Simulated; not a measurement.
# The titanium atom (triplet): density functionals in def2-SVPD, part 2 of 2

Gaussian basis; def2-SVPD, all electrons in the functionals, frozen cores in the correlation of double hybrids and RPA. Earlier steps stand in the parts before.

### Step 11. r2SCAN0 (unrestricted)

File in.yaml:

```yaml
crystal:
  periodic: [false, false, false]
  atoms:
    - {symbol: Ti, position_ang: [0.000000, 0.000000, 0.000000]}
basis:
  gaussian: {orbitals: def2-SVPD}
magnetization: {spin_polarized: true, initial_magnetization: 2}
hamiltonian: {xc: {name: r2SCAN0}}
```

The run is started by

```console
dft run in.yaml --threads 1 --pin off --events-out ev --progress --plain --max-ram 2393MiB
```

Output, shortened:

```text
Functional definition: r2SCAN0
  name "r2SCAN0"
  cite "Bursch, Neugebauer, Ehlert & Grimme, J. Chem. Phys. 156, 134105 (2022) doi:10.1063/5.0086040"
  cite "Furness, Kaplan, Ning, Perdew & Sun, J. Phys. Chem. Lett. 11, 8208 (2020) doi:10.1021/acs.jpclett.0c02405"
  cite "Furness, Kaplan, Ning, Perdew & Sun, J. Phys. Chem. Lett. 11, 9248 (2020) doi:10.1021/acs.jpclett.0c03077"
  parent r2scan
[...]
252 factors; integrals over basis functions are off by at most 7.6e-5 eV
[...]
mean field -23107.51808348 eV, -849.1856267297 hartree, gradient 9.3e-6 eV, S^2 2.008907; 4 other end points of the search recorded, 0 dependent functions left out
reference -23107.51810934 eV, -849.1856276801 hartree; 12, 10 occupied and 22, 24 virtual orbitals, 252 factors
Total energy: -23107.51810934 eV, -849.1856276801 hartree
```

Wall time 1.8 s (1 thread of AMD EPYC 9R45, shared host).

From the report: ⟨S²⟩ of the determinant 2.009 (pure triplet: 2.00).

### Step 12. BHLYP (unrestricted)

Changes to in.yaml since step 11:

```diff
@@ -7,2 +7,2 @@
 magnetization: {spin_polarized: true, initial_magnetization: 2}
-hamiltonian: {xc: {name: r2SCAN0}}
+hamiltonian: {xc: {name: BHLYP}}
```

The command is unchanged.

Output:

```text
Functional definition: BHLYP
  name "BHLYP"
  cite "Becke, J. Chem. Phys. 98, 1372 (1993) doi:10.1063/1.464304"
  cite "Becke, Phys. Rev. A 38, 3098 (1988) doi:10.1103/PhysRevA.38.3098"
  cite "Lee, Yang & Parr, Phys. Rev. B 37, 785 (1988) doi:10.1103/PhysRevB.37.785"
  parameter a = 0.5
  exchange = (1 - a)*b88_x + a*exact_x
  correlation = lyp_c
252 factors; integrals over basis functions are off by at most 7.6e-5 eV
mean field evaluation 1: about -23107.9462 eV, gradient 6.0e0 eV
mean field evaluation 2: about -23108.2164 eV, gradient 1.5e0 eV
mean field evaluation 4: about -23108.3860 eV, gradient 1.2e0 eV
mean field evaluation 8: about -23108.8707 eV, gradient 8.3e-1 eV
mean field evaluation 16: about -23108.7810 eV, gradient 1.4e0 eV
mean field evaluation 32: about -23108.6251 eV, gradient 1.8e0 eV
mean field -23108.87892773 eV, -849.2356368334 hartree, gradient 2.1e-5 eV, S^2 2.002084; 6 other end points of the search recorded, 0 dependent functions left out
reference -23108.87902865 eV, -849.2356405420 hartree; 12, 10 occupied and 22, 24 virtual orbitals, 252 factors
Total energy: -23108.87902865 eV, -849.2356405420 hartree
```

Run time: 0.78 s. Hardware: 1 thread of AMD EPYC 9R45, shared host.

From the report: ⟨S²⟩ of the determinant 2.002 (pure triplet: 2.00).

### Step 13. CAM-B3LYP (unrestricted)

Changes to in.yaml since step 12:

```diff
@@ -7,2 +7,2 @@
 magnetization: {spin_polarized: true, initial_magnetization: 2}
-hamiltonian: {xc: {name: BHLYP}}
+hamiltonian: {xc: {name: CAM-B3LYP}}
```

Same command.

Output, shortened:

```text
Functional definition: CAM-B3LYP
  name "CAM-B3LYP"
  cite "Yanai, Tew & Handy, Chem. Phys. Lett. 393, 51 (2004) doi:10.1016/j.cplett.2004.06.011"
  cite "Iikura, Tsuneda, Yanai & Hirao, J. Chem. Phys. 115, 3540 (2001) doi:10.1063/1.1383587"
  cite "Becke, Phys. Rev. A 38, 3098 (1988) doi:10.1103/PhysRevA.38.3098"
  cite "Lee, Yang & Parr, Phys. Rev. B 37, 785 (1988) doi:10.1103/PhysRevB.37.785"
  cite "Vosko, Wilk & Nusair, Can. J. Phys. 58, 1200 (1980) doi:10.1139/p80-159"
[...]
  # Exact exchange under (alpha + beta erf(omega r))/r, Becke's under what is left of 1/r.
[...]
252 factors; integrals over basis functions are off by at most 7.6e-5 eV
64 factors; integrals over basis functions are off by at most 2.9e-4 eV
[...]
mean field -23109.80668213 eV, -849.2697311787 hartree, gradient 2.2e-5 eV, S^2 2.001832; 6 other end points of the search recorded, 0 dependent functions left out
reference -23109.80675647 eV, -849.2697339105 hartree; 12, 10 occupied and 22, 24 virtual orbitals, 252 factors
Total energy: -23109.80675647 eV, -849.2697339105 hartree
```

Run time: 0.9 s. Hardware: 1 thread of AMD EPYC 9R45, shared host.

From the report: ⟨S²⟩ of the determinant 2.002 (pure triplet: 2.00).

### Step 14. wB97X-V (unrestricted)

Changes to in.yaml since step 13:

```diff
@@ -7,2 +7,2 @@
 magnetization: {spin_polarized: true, initial_magnetization: 2}
-hamiltonian: {xc: {name: CAM-B3LYP}}
+hamiltonian: {xc: {name: wB97X-V}}
```

Launched as before.

Output, shortened:

```text
Functional definition: wB97X-V
  name "wB97X-V"
  cite "Mardirossian & Head-Gordon, Phys. Chem. Chem. Phys. 16, 9904 (2014) doi:10.1039/C3CP54374A"
  cite "Becke, J. Chem. Phys. 107, 8554 (1997) doi:10.1063/1.475007"
  cite "Vydrov & Van Voorhis, J. Chem. Phys. 133, 244103 (2010) doi:10.1063/1.3521275"
[...]
      + integral(e_c_pw_opposite_spin*poly(b97_u_opposite, cos0, cos1)) + vv10(b, c)
252 factors; integrals over basis functions are off by at most 7.6e-5 eV
60 factors; integrals over basis functions are off by at most 4.1e-4 eV
[...]
mean field -23105.44177452 eV, -849.1093237827 hartree, gradient 2.5e-5 eV, S^2 2.001688; 6 other end points of the search recorded, 0 dependent functions left out
reference -23105.44177344 eV, -849.1093237430 hartree; 12, 10 occupied and 22, 24 virtual orbitals, 252 factors
Total energy: -23105.44177344 eV, -849.1093237430 hartree
```

It took 2.6 s on 1 thread of AMD EPYC 9R45, shared host.

From the report: ⟨S²⟩ of the determinant 2.002 (pure triplet: 2.00).

### Step 15. wB97M-V (unrestricted)

Changes to in.yaml since step 14:

```diff
@@ -7,2 +7,3 @@
 magnetization: {spin_polarized: true, initial_magnetization: 2}
-hamiltonian: {xc: {name: wB97X-V}}
+hamiltonian: {xc: {name: wB97M-V}}
+output: {orbitals: {seedname: orbitals}}
```

Same command.

Output, shortened:

```text
Functional definition: wB97M-V
  name "wB97M-V"
  cite "Mardirossian & Head-Gordon, J. Chem. Phys. 144, 214110 (2016) doi:10.1063/1.4952647"
  cite "Becke, J. Chem. Phys. 107, 8554 (1997) doi:10.1063/1.475007"
  cite "Vydrov & Van Voorhis, J. Chem. Phys. 133, 244103 (2010) doi:10.1063/1.3521275"
  # Of w^i u^j: cxij and so on, Table III.
[...]
  gx(w, u) = 1 - cx + cx01*u + cx10*w
  gss(w, u) = css00 + css04*u^4 + css10*w + css20*w^2 + css43*w^4*u^3
  gos(w, u) = cos00 + cos10*w + (cos20 + cos21*u)*w^2 + (cos60 + cos61*u)*w^6
[...]
      + integral(e_c_pw_mod_opposite_spin*gos(b97_w_opposite, b97_u_opposite)) + vv10(b, c)
252 factors; integrals over basis functions are off by at most 7.6e-5 eV
60 factors; integrals over basis functions are off by at most 4.1e-4 eV
[...]
mean field -23107.57561765 eV, -849.1877410714 hartree, gradient 1.7e-5 eV, S^2 2.001196; 6 other end points of the search recorded, 0 dependent functions left out
reference -23107.57565286 eV, -849.1877423654 hartree; 12, 10 occupied and 22, 24 virtual orbitals, 252 factors
Total energy: -23107.57565286 eV, -849.1877423654 hartree
```

It took 3.7 s on 1 thread of AMD EPYC 9R45, shared host.

From the report: ⟨S²⟩ of the determinant 2.001 (pure triplet: 2.00).

### Step 16. HSE06 (unrestricted)

Changes to in.yaml since step 15:

```diff
@@ -7,3 +7,2 @@
 magnetization: {spin_polarized: true, initial_magnetization: 2}
-hamiltonian: {xc: {name: wB97M-V}}
-output: {orbitals: {seedname: orbitals}}
+hamiltonian: {xc: {name: HSE06}}
```

Launched as before.

Output, shortened:

```text
Functional definition: HSE06
  name "HSE06"
  cite "Heyd, Scuseria & Ernzerhof, J. Chem. Phys. 118, 8207 (2003) doi:10.1063/1.1564060"
  cite "Krukau, Vydrov, Izmaylov & Scuseria, J. Chem. Phys. 125, 224106 (2006) doi:10.1063/1.2404663"
  cite "Heyd & Scuseria, J. Chem. Phys. 120, 7274 (2004) doi:10.1063/1.1668634"
  cite "Ernzerhof & Perdew, J. Chem. Phys. 109, 3313 (1998) doi:10.1063/1.476928"
  cite "Perdew, Burke & Ernzerhof, Phys. Rev. Lett. 77, 3865 (1996) doi:10.1103/PhysRevLett.77.3865"
  parent pbe
[...]
  # The whole range is PBE's own exchange, as in plane waves. The composition of these papers is wPBEh.
[...]
252 factors; integrals over basis functions are off by at most 7.6e-5 eV
35 factors; integrals over basis functions are off by at most 1.0e-4 eV
[...]
mean field -23103.14896170 eV, -849.0250644656 hartree, gradient 1.9e-6 eV, S^2 2.002820; 6 other end points of the search recorded, 0 dependent functions left out
reference -23103.14899366 eV, -849.0250656401 hartree; 12, 10 occupied and 22, 24 virtual orbitals, 252 factors
Total energy: -23103.14899366 eV, -849.0250656401 hartree
```

Wall time 1.3 s (1 thread of AMD EPYC 9R45, shared host).

From the report: ⟨S²⟩ of the determinant 2.003 (pure triplet: 2.00).

### Step 17. B2PLYP (unrestricted)

Changes to in.yaml since step 16:

```diff
@@ -7,2 +7,3 @@
 magnetization: {spin_polarized: true, initial_magnetization: 2}
-hamiltonian: {xc: {name: HSE06}}
+hamiltonian: {xc: {name: B2PLYP}}
+correlation: {electrons: outside_noble_gas}
```

Launched as before.

Output, shortened:

```text
Functional definition: B2PLYP
  name "B2PLYP"
  cite "Grimme, J. Chem. Phys. 124, 034108 (2006) doi:10.1063/1.2148954"
  cite "Becke, Phys. Rev. A 38, 3098 (1988) doi:10.1103/PhysRevA.38.3098"
  cite "Lee, Yang & Parr, Phys. Rev. B 37, 785 (1988) doi:10.1103/PhysRevB.37.785"
[...]
252 factors; integrals over basis functions are off by at most 7.6e-5 eV
[...]
mean field -23101.99126497 eV, -848.9825198955 hartree, gradient 4.8e-7 eV, S^2 2.002972; 6 other end points of the search recorded, 0 dependent functions left out
9 core orbitals not correlated: weight in the atoms' cores, before any rotation towards them, 1.000 or more for the frozen orbitals, at most 0.000 for the correlated occupied ones
reference -23101.99135786 eV, -848.9825233090 hartree; 3, 1 occupied and 22, 24 virtual orbitals, 252 factors
second order -1.07631132 eV of doubles, -0.00000000 eV of singles
Total energy: -23102.28196191 eV, -848.9932028111 hartree
```

Wall time 1.1 s (1 thread of AMD EPYC 9R45, shared host).

From the report: ⟨S²⟩ of the determinant 2.003 (pure triplet: 2.00).

### Step 18. PBE-QIDH (unrestricted)

Changes to in.yaml since step 17:

```diff
@@ -7,3 +7,3 @@
 magnetization: {spin_polarized: true, initial_magnetization: 2}
-hamiltonian: {xc: {name: B2PLYP}}
+hamiltonian: {xc: {name: PBE-QIDH}}
 correlation: {electrons: outside_noble_gas}
```

Launched as before.

Output, shortened:

```text
Functional definition: PBE-QIDH
  name "PBE-QIDH"
  cite "Brémond, Sancho-García, Pérez-Jiménez & Adamo, J. Chem. Phys. 141, 031101 (2014) doi:10.1063/1.4890314"
  cite "Perdew, Burke & Ernzerhof, Phys. Rev. Lett. 77, 3865 (1996) doi:10.1103/PhysRevLett.77.3865"
[...]
252 factors; integrals over basis functions are off by at most 7.6e-5 eV
[...]
mean field -23097.50219659 eV, -848.8175496754 hartree, gradient 2.0e-6 eV, S^2 2.004434; 6 other end points of the search recorded, 0 dependent functions left out
9 core orbitals not correlated: weight in the atoms' cores, before any rotation towards them, 1.000 or more for the frozen orbitals, at most 0.000 for the correlated occupied ones
reference -23097.50220574 eV, -848.8175500115 hartree; 3, 1 occupied and 22, 24 virtual orbitals, 252 factors
second order -0.95847112 eV of doubles, -0.00000000 eV of singles
Total energy: -23097.82169611 eV, -848.8292910661 hartree
```

It took 1.4 s on 1 thread of AMD EPYC 9R45, shared host.

From the report: ⟨S²⟩ of the determinant 2.004 (pure triplet: 2.00).

### Step 19. Side by side

```csv
functional,energy (eV),⟨S²⟩,time
SPW92,-23052.3056,2.245,2.4 s
PBE,-23102.2378,2.245,9.5 s
BLYP,-23109.3623,2.168,3.9 s
revPBE,-23105.7745,2.299,8 s
r2SCAN,-23107.6622,2.340,12 s
B97M-V,-23102.9657,2.005,14 s
PBE0,-23103.3665,2.003,0.81 s
B3LYP,-23109.4205,2.002,0.96 s
r2SCANh,-23107.5880,2.211,9 s
r2SCAN0,-23107.5181,2.009,1.8 s
BHLYP,-23108.8790,2.002,0.78 s
CAM-B3LYP,-23109.8068,2.002,0.9 s
wB97X-V,-23105.4418,2.002,2.6 s
wB97M-V,-23107.5757,2.001,3.7 s
HSE06,-23103.1490,2.003,1.3 s
B2PLYP,-23102.2820,2.003,1.1 s
PBE-QIDH,-23097.8217,2.004,1.4 s
```

Orbital levels of the runs that wrote orbitals: PBE HOMO -3.95, LUMO -3.79 eV; PBE0 HOMO -4.68, LUMO -2.26 eV; wB97M-V HOMO -6.35, LUMO 0.34 eV.

### Step 20. Results

The summary covers parts 1 to 2.

| quantity | value |
| --- | --- |
| spread of total energies | 57.5 eV |
| quickest, slowest | BHLYP 0.78 s, B97M-V 14 s |

What this shows: Total energies of different functionals can't be ranked; only differences within one functional count. These atomic energies are the zero for atomisation energies at the same level.
